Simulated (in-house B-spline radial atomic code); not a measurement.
# Ds⁶⁷⁺: excited configurations

Aim: the energies of several excited configurations of Ds⁶⁷⁺ above a reference configuration, each from its own self-consistent run.

Program: in-house B-spline radial atomic code version 1. Level of theory: Dirac-Hartree-Fock, average of configuration, Fermi nucleus, basis-set limit. These are calculated values, not measurements, unless marked.

**1. The atom as given**

| Property | Result |
| --- | --- |
| element | darmstadtium (Z = 110) |
| charge | +67 |
| electrons | 43 |
| configuration | [Kr] 4d7 |
| Hamiltonian | Dirac-Coulomb |
| nucleus | Fermi, rms radius 6.052 fm |

Outer shells as boxes (Hund's rule):

[Kr] 4d7
```
[Kr] core
4d [↑↓][↑↓][↑ ][↑ ][↑ ]
```

The boxes draw the filling by Hund's rule, which heavy ions in jj coupling don't follow; these runs average over all states of the configuration.

Settings, as recorded:

```ini
Z = 110
electrons = 43.0
configuration = [Kr] 4d7
hamiltonian = dirac
method = hf
spin_polarised = False
nucleus = fermi
rms_radius = 6.0522139476378785
mass_number = 282
atomic_mass = 282.166174
speed_of_light = 137.035999084
```

From the earlier run of the reference: total energy -41240.499381 hartree. Levels, eight at most:

| orbital | occupation | energy (eV) | <r> (bohr) |
| --- | --- | --- | --- |
| 3p3/2 | 4 | -11016.9 | 0.1232 |
| 3d3/2 | 4 | -10286.6 | 0.1052 |
| 3d5/2 | 6 | -9860.64 | 0.1112 |
| 4s1/2 | 2 | -6399.24 | 0.2233 |
| 4p1/2 | 2 | -6165.98 | 0.2179 |
| 4p3/2 | 4 | -5356.93 | 0.2505 |
| 4d3/2 | 2.8 | -5019.75 | 0.2380 |
| 4d5/2 | 4.2 | -4875.93 | 0.2464 |

**2. [Kr] 4d6 8g1**

Settings: those of step 1 with these lines changed.

```diff
@@ -2,3 +2,3 @@
 electrons = 43.0
-configuration = [Kr] 4d7
+configuration = [Kr] 4d6 8g1
 hamiltonian = dirac
```

The program writes no log. Results of the run, from its result record (rounded, main fields):

```text
{
  "status": "converged",
  "scf [iteration, energy, orbital gradient]": [
    [1, -40902.2907021, 18.1],
    [2, -41093.1169784, 1.91],
    [3, -41095.6725232, 0.831],
    [4, -41096.1599801, 0.361],
    [5, -41096.2725262, 0.0471],
    [6, -41096.274438, 0.000291],
    [7, -41096.2744381, 6.14e-06],
    [8, -41096.2744381, 7.39e-08]
  ],
  "energy [hartree]": {"total": -41096.2744381, "kinetic": 58864.6063621, "nuclear": -106573.268665, "coulomb": 7086.43733281, "exact_exchange": -474.049468051},
  "breit [hartree]": {"gaunt": 79.23589, "retardation": -7.864145, "frequency_dependence": -2.359474},
  "qed [hartree]": {"self_energy": 78.51716, "uehling": -27.0384, "wichmann_kroll": 1.691273},
  "recoil [hartree]": 0.04200056,
  "total_with_corrections [hartree]": -40974.050137,
  "orbitals [hartree, bohr; first row names the columns]": [
    ["name", "occ", "eps", "<r>"],
    ["1s1/2", 2.0, -6887.1323, 0.010168],
    ["2s1/2", 2.0, -1516.8857, 0.041684],
    ["2p1/2", 2.0, -1478.2673, 0.032568],
    ["2p3/2", 4.0, -1118.091, 0.045529],
    ["3s1/2", 2.0, -515.43114, 0.10918],
    ["3p1/2", 2.0, -497.58626, 0.10113],
    ["3p3/2", 4.0, -408.06303, 0.12305],
    ["3d3/2", 4.0, -381.33319, 0.10509],
    ["3d5/2", 6.0, -365.63834, 0.11111],
    ["4s1/2", 2.0, -237.64904, 0.22272],
    ["4p1/2", 2.0, -229.06897, 0.21728],
    ["4p3/2", 4.0, -199.14023, 0.2497],
    ["4d3/2", 2.4, -186.94542, 0.23702],
    ["4d5/2", 3.6, -181.61512, 0.24533],
    ["8g7/2", 0.44444, -37.066285, 1.2257],
    ["8g9/2", 0.55556, -36.986378, 1.2289]
  ],
  "sum_r [bohr^k]": {"-1": 969.5865, "1": 6.909107, "2": 2.889633},
  "energy_minus_base [hartree]": 144.224943,
  "energy_minus_base_with_corrections [hartree]": 144.052421
}
```

Run time: 0.65 s. Hardware: 1 thread, shared host.

energy_minus_base is the energy less that of the reference run.

**3. [Ar] 3d9 4s2 4p6 4d7 5p1**

Settings: those of step 2 with these lines changed.

```diff
@@ -2,3 +2,3 @@
 electrons = 43.0
-configuration = [Kr] 4d6 8g1
+configuration = [Ar] 3d9 4s2 4p6 4d7 5p1
 hamiltonian = dirac
```

From the record:

```text
{
  "status": "converged",
  "scf [iteration, energy, orbital gradient]": [
    [1, -40802.0819705, 17.3],
    [2, -40989.925878, 1.68],
    [3, -40992.4858374, 0.729],
    [4, -40992.9713743, 0.317],
    [5, -40993.0829436, 0.0414],
    [6, -40993.0848633, 0.000274],
    [7, -40993.0848634, 4.46e-06],
    [8, -40993.0848634, 4.53e-08]
  ],
  "energy [hartree]": {"total": -40993.0848634, "kinetic": 58786.5797991, "nuclear": -106360.383365, "coulomb": 7047.00481939, "exact_exchange": -466.28611707},
  "breit [hartree]": {"gaunt": 78.96321, "retardation": -7.846041, "frequency_dependence": -2.36676},
  "qed [hartree]": {"self_energy": 78.57282, "uehling": -27.05431, "wichmann_kroll": 1.692379},
  "recoil [hartree]": 0.04198454,
  "total_with_corrections [hartree]": -40871.0815782,
  "orbitals [hartree, bohr; first row names the columns]": [
    ["name", "occ", "eps", "<r>"],
    ["1s1/2", 2.0, -6889.2721, 0.010168],
    ["2s1/2", 2.0, -1519.1712, 0.041677],
    ["2p1/2", 2.0, -1480.5592, 0.032563],
    ["2p3/2", 4.0, -1120.3198, 0.04551],
    ["3s1/2", 2.0, -516.40771, 0.10898],
    ["3p1/2", 2.0, -498.6496, 0.10092],
    ["3p3/2", 4.0, -408.71858, 0.12275],
    ["3d3/2", 3.6, -382.63342, 0.10463],
    ["3d5/2", 5.4, -366.83538, 0.11059],
    ["4s1/2", 2.0, -237.26349, 0.22213],
    ["4p1/2", 2.0, -228.78437, 0.21661],
    ["4p3/2", 4.0, -198.64758, 0.24902],
    ["4d3/2", 2.8, -186.39408, 0.23636],
    ["4d5/2", 4.2, -181.01402, 0.2447],
    ["5p1/2", 0.33333, -129.37726, 0.38263],
    ["5p3/2", 0.66667, -116.59097, 0.42642]
  ],
  "sum_r [bohr^k]": {"-1": 967.6515, "1": 6.210458, "2": 1.421386},
  "energy_minus_base [hartree]": 247.414518,
  "energy_minus_base_with_corrections [hartree]": 247.02098
}
```

It took 0.57 s on 1 thread, shared host.

Radial density 4πr²n(r) and radial functions P(r) = rR(r):

```
r (bohr)      4πr²n   3d5/2    4d5/2    5p3/2
 0.00102      66.85  0.0001   0.0001   0.0096
 0.00150      96.59  0.0004   0.0003   0.0190
 0.00220      131.9  0.0012   0.0008   0.0367
 0.00323      167.4  0.0036   0.0025   0.0699
 0.00474      192.0  0.0103   0.0071   0.1293
 0.00695      193.7  0.0288   0.0197   0.2286
  0.0102      174.9  0.0780   0.0533   0.3791
  0.0150      165.7  0.2016   0.1369   0.5669
  0.0220      195.5  0.4802   0.3226   0.7064
  0.0322      220.6  1.0244   0.6724   0.6116
  0.0473      185.5  1.8903   1.1739   0.0746
  0.0694      184.3  2.8056   1.5031  -0.7242
   0.102      191.2  3.0658   0.9478  -0.8205
   0.149      100.5  2.1815  -0.7673   0.4646
   0.219      94.73  0.8313  -2.2539   1.2035
   0.322      41.88  0.1298  -1.7222  -0.7660
   0.472      5.542  0.0057  -0.4504  -1.8833
   0.693     0.2953  0.0000  -0.0289  -0.6046
    1.02  0.0006711  0.0000  -0.0002  -0.0305
    1.49  1.876e-08  0.0000   0.0000  -0.0002
```

Clear maxima of the radial density (full grid of the record): 0.0057, 0.032, 0.084, 0.22 bohr.

X-ray form factor of the spherical density:

| sinθ/λ (1/Å) | f (electrons) |
| --- | --- |
| 0 | 43.000 |
| 0.1 | 42.895 |
| 0.2 | 42.585 |
| 0.3 | 42.076 |
| 0.4 | 41.383 |
| 0.6 | 39.517 |
| 0.8 | 37.162 |
| 1 | 34.514 |
| 1.4 | 29.044 |
| 1.8 | 24.162 |
| 2.5 | 18.086 |
| 4 | 11.930 |
| 6 | 7.169 |

**4. Configuration [Ar] 3d9 4s2 4p6 4d7 8s1**

Settings: those of step 3 with these lines changed.

```diff
@@ -2,3 +2,3 @@
 electrons = 43.0
-configuration = [Ar] 3d9 4s2 4p6 4d7 5p1
+configuration = [Ar] 3d9 4s2 4p6 4d7 8s1
 hamiltonian = dirac
```

From the record:

```text
{
  "status": "converged",
  "scf [iteration, energy, orbital gradient]": [
    [1, -40724.6112142, 17.4],
    [2, -40914.2773738, 1.68],
    [3, -40916.596147, 0.733],
    [4, -40917.042743, 0.32],
    [5, -40917.1476881, 0.04],
    [6, -40917.1492914, 0.000285],
    [7, -40917.1492915, 5.51e-06],
    [8, -40917.1492915, 7.19e-08]
  ],
  "energy [hartree]": {"total": -40917.1492915, "kinetic": 58699.7213622, "nuclear": -106127.496465, "coulomb": 6975.93391546, "exact_exchange": -465.308104102},
  "breit [hartree]": {"gaunt": 78.80794, "retardation": -7.821209, "frequency_dependence": -2.357606},
  "qed [hartree]": {"self_energy": 78.57667, "uehling": -27.06185, "wichmann_kroll": 1.692657},
  "recoil [hartree]": 0.0419913,
  "total_with_corrections [hartree]": -40795.270693,
  "orbitals [hartree, bohr; first row names the columns]": [
    ["name", "occ", "eps", "<r>"],
    ["1s1/2", 2.0, -6891.3937, 0.010168],
    ["2s1/2", 2.0, -1521.0991, 0.041674],
    ["2p1/2", 2.0, -1482.5123, 0.032561],
    ["2p3/2", 4.0, -1122.2144, 0.045507],
    ["3s1/2", 2.0, -518.12234, 0.10896],
    ["3p1/2", 2.0, -500.36853, 0.10091],
    ["3p3/2", 4.0, -410.38945, 0.12272],
    ["3d3/2", 3.6, -384.35514, 0.10459],
    ["3d5/2", 5.4, -368.54298, 0.11055],
    ["4s1/2", 2.0, -238.73032, 0.22197],
    ["4p1/2", 2.0, -230.24597, 0.21646],
    ["4p3/2", 4.0, -200.05044, 0.24874],
    ["4d3/2", 2.8, -187.84248, 0.23604],
    ["4d5/2", 4.2, -182.44826, 0.24437],
    ["8s1/2", 1.0, -44.909919, 1.1365]
  ],
  "sum_r [bohr^k]": {"-1": 965.5347, "1": 6.930565, "2": 2.667508},
  "energy_minus_base [hartree]": 323.350089,
  "energy_minus_base_with_corrections [hartree]": 322.831865
}
```

Run time: 0.93 s. Hardware: 1 thread, shared host.

**5. Configuration [Ar] 3d9 4s2 4p6 4d7 8p1**

Settings: those of step 4 with these lines changed.

```diff
@@ -2,3 +2,3 @@
 electrons = 43.0
-configuration = [Ar] 3d9 4s2 4p6 4d7 8s1
+configuration = [Ar] 3d9 4s2 4p6 4d7 8p1
 hamiltonian = dirac
```

From the record:

```text
{
  "status": "converged",
  "scf [iteration, energy, orbital gradient]": [
    [1, -40722.0496119, 17.4],
    [2, -40911.6367371, 1.68],
    [3, -40914.0166099, 0.732],
    [4, -40914.4734092, 0.32],
    [5, -40914.580181, 0.0404],
    [6, -40914.5818619, 0.000286],
    [7, -40914.581862, 4.51e-06],
    [8, -40914.581862, 5.19e-08]
  ],
  "energy [hartree]": {"total": -40914.581862, "kinetic": 58691.5081572, "nuclear": -106115.105689, "coulomb": 6974.30111659, "exact_exchange": -465.285447092},
  "breit [hartree]": {"gaunt": 78.81243, "retardation": -7.822478, "frequency_dependence": -2.360128},
  "qed [hartree]": {"self_energy": 78.5496, "uehling": -27.05034, "wichmann_kroll": 1.692038},
  "recoil [hartree]": 0.04196592,
  "total_with_corrections [hartree]": -40792.7187686,
  "orbitals [hartree, bohr; first row names the columns]": [
    ["name", "occ", "eps", "<r>"],
    ["1s1/2", 2.0, -6891.4268, 0.010168],
    ["2s1/2", 2.0, -1521.1277, 0.041675],
    ["2p1/2", 2.0, -1482.5495, 0.032561],
    ["2p3/2", 4.0, -1122.2515, 0.045507],
    ["3s1/2", 2.0, -518.1556, 0.10896],
    ["3p1/2", 2.0, -500.4097, 0.10091],
    ["3p3/2", 4.0, -410.4304, 0.12272],
    ["3d3/2", 3.6, -384.39473, 0.10459],
    ["3d5/2", 5.4, -368.58273, 0.11055],
    ["4s1/2", 2.0, -238.76443, 0.22198],
    ["4p1/2", 2.0, -230.28744, 0.21645],
    ["4p3/2", 4.0, -200.09128, 0.24874],
    ["4d3/2", 2.8, -187.88242, 0.23604],
    ["4d5/2", 4.2, -182.48811, 0.24437],
    ["8p1/2", 0.33333, -44.076242, 1.1438],
    ["8p3/2", 0.66667, -41.475592, 1.2165]
  ],
  "sum_r [bohr^k]": {"-1": 965.4217, "1": 6.986286, "2": 2.816236},
  "energy_minus_base [hartree]": 325.917519,
  "energy_minus_base_with_corrections [hartree]": 325.38379
}
```

Run time: 0.52 s. Hardware: 1 thread, shared host.

**6. [Ar] 3d9 4s2 4p6 4d7 6f1**

Settings: those of step 5 with these lines changed.

```diff
@@ -2,3 +2,3 @@
 electrons = 43.0
-configuration = [Ar] 3d9 4s2 4p6 4d7 8p1
+configuration = [Ar] 3d9 4s2 4p6 4d7 6f1
 hamiltonian = dirac
```

From the record:

```text
{
  "status": "converged",
  "scf [iteration, energy, orbital gradient]": [
    [1, -40748.9486135, 17.4],
    [2, -40938.7099504, 1.68],
    [3, -40941.0254483, 0.735],
    [4, -40941.4716661, 0.321],
    [5, -40941.5765784, 0.0401],
    [6, -40941.5781779, 0.000288],
    [7, -40941.578178, 5.45e-06],
    [8, -40941.578178, 7.09e-08]
  ],
  "energy [hartree]": {"total": -40941.578178, "kinetic": 58714.0803824, "nuclear": -106199.062451, "coulomb": 7008.88663502, "exact_exchange": -465.482744194},
  "breit [hartree]": {"gaunt": 78.79373, "retardation": -7.821487, "frequency_dependence": -2.357772},
  "qed [hartree]": {"self_energy": 78.54055, "uehling": -27.04857, "wichmann_kroll": 1.691904},
  "recoil [hartree]": 0.0419925,
  "total_with_corrections [hartree]": -40819.7378302,
  "orbitals [hartree, bohr; first row names the columns]": [
    ["name", "occ", "eps", "<r>"],
    ["1s1/2", 2.0, -6890.6361, 0.010168],
    ["2s1/2", 2.0, -1520.2722, 0.041674],
    ["2p1/2", 2.0, -1481.7064, 0.03256],
    ["2p3/2", 4.0, -1121.3893, 0.045506],
    ["3s1/2", 2.0, -517.28979, 0.10897],
    ["3p1/2", 2.0, -499.54089, 0.10091],
    ["3p3/2", 4.0, -409.57645, 0.12273],
    ["3d3/2", 3.6, -383.53184, 0.1046],
    ["3d5/2", 5.4, -367.72217, 0.11057],
    ["4s1/2", 2.0, -237.99385, 0.22206],
    ["4p1/2", 2.0, -229.51223, 0.21654],
    ["4p3/2", 4.0, -199.34581, 0.24886],
    ["4d3/2", 2.8, -187.12826, 0.23617],
    ["4d5/2", 4.2, -181.74069, 0.24451],
    ["6f5/2", 0.42857, -69.589004, 0.64415],
    ["6f7/2", 0.57143, -69.154426, 0.64904]
  ],
  "sum_r [bohr^k]": {"-1": 966.1849, "1": 6.44293, "2": 1.704035},
  "energy_minus_base [hartree]": 298.921203,
  "energy_minus_base_with_corrections [hartree]": 298.364728
}
```

Run time: 0.61 s. Hardware: 1 thread, shared host.

**7. All configurations in order**

| net move | configuration | energy above the reference (eV) | with Breit, QED, recoil (eV) | largest <r> (bohr) |
| --- | --- | --- | --- | --- |
| 4d → 8g | [Kr] 4d6 8g1 | 3924.56 | 3919.87 | 1.23 |
| 3d → 5p | [Ar] 3d9 4s2 4p6 4d7 5p1 | 6732.49 | 6721.78 | 0.426 |
| 3d → 6f | [Ar] 3d9 4s2 4p6 4d7 6f1 | 8134.06 | 8118.92 | 0.649 |
| 3d → 8s | [Ar] 3d9 4s2 4p6 4d7 8s1 | 8798.80 | 8784.70 | 1.14 |
| 3d → 8p | [Ar] 3d9 4s2 4p6 4d7 8p1 | 8868.67 | 8854.14 | 1.22 |

Quantum defects of the promoted electron, δ = n − ζ/√(−2ε) with ζ = 68 and ε its orbital energy in hartree:

| promotion | δ |
| --- | --- |
| 4d → 8g | 0.097 |
| 3d → 5p | 0.626 |
| 3d → 6f | 0.226 |
| 3d → 8s | 0.825 |
| 3d → 8p | 0.611 |

**Reading.** At the bottom stands 4d → 8g (3924.56 eV), at the top 3d → 8p (8868.67 eV). Koopmans' estimate of the ionisation threshold is 4875.93 eV; 4 configurations exceed it by over 2 % and could autoionise. Of those tabulated, the defect is largest for 8s (0.82) and least for 8g (0.10); at this charge much of the defect is relativistic. Two partly filled shells share a symmetry and can mix in the average, which may lower the energy, for: 3d → 5p; 3d → 6f; 3d → 8s; 3d → 8p. These are averages over configurations, without correlation, not spectroscopic levels.
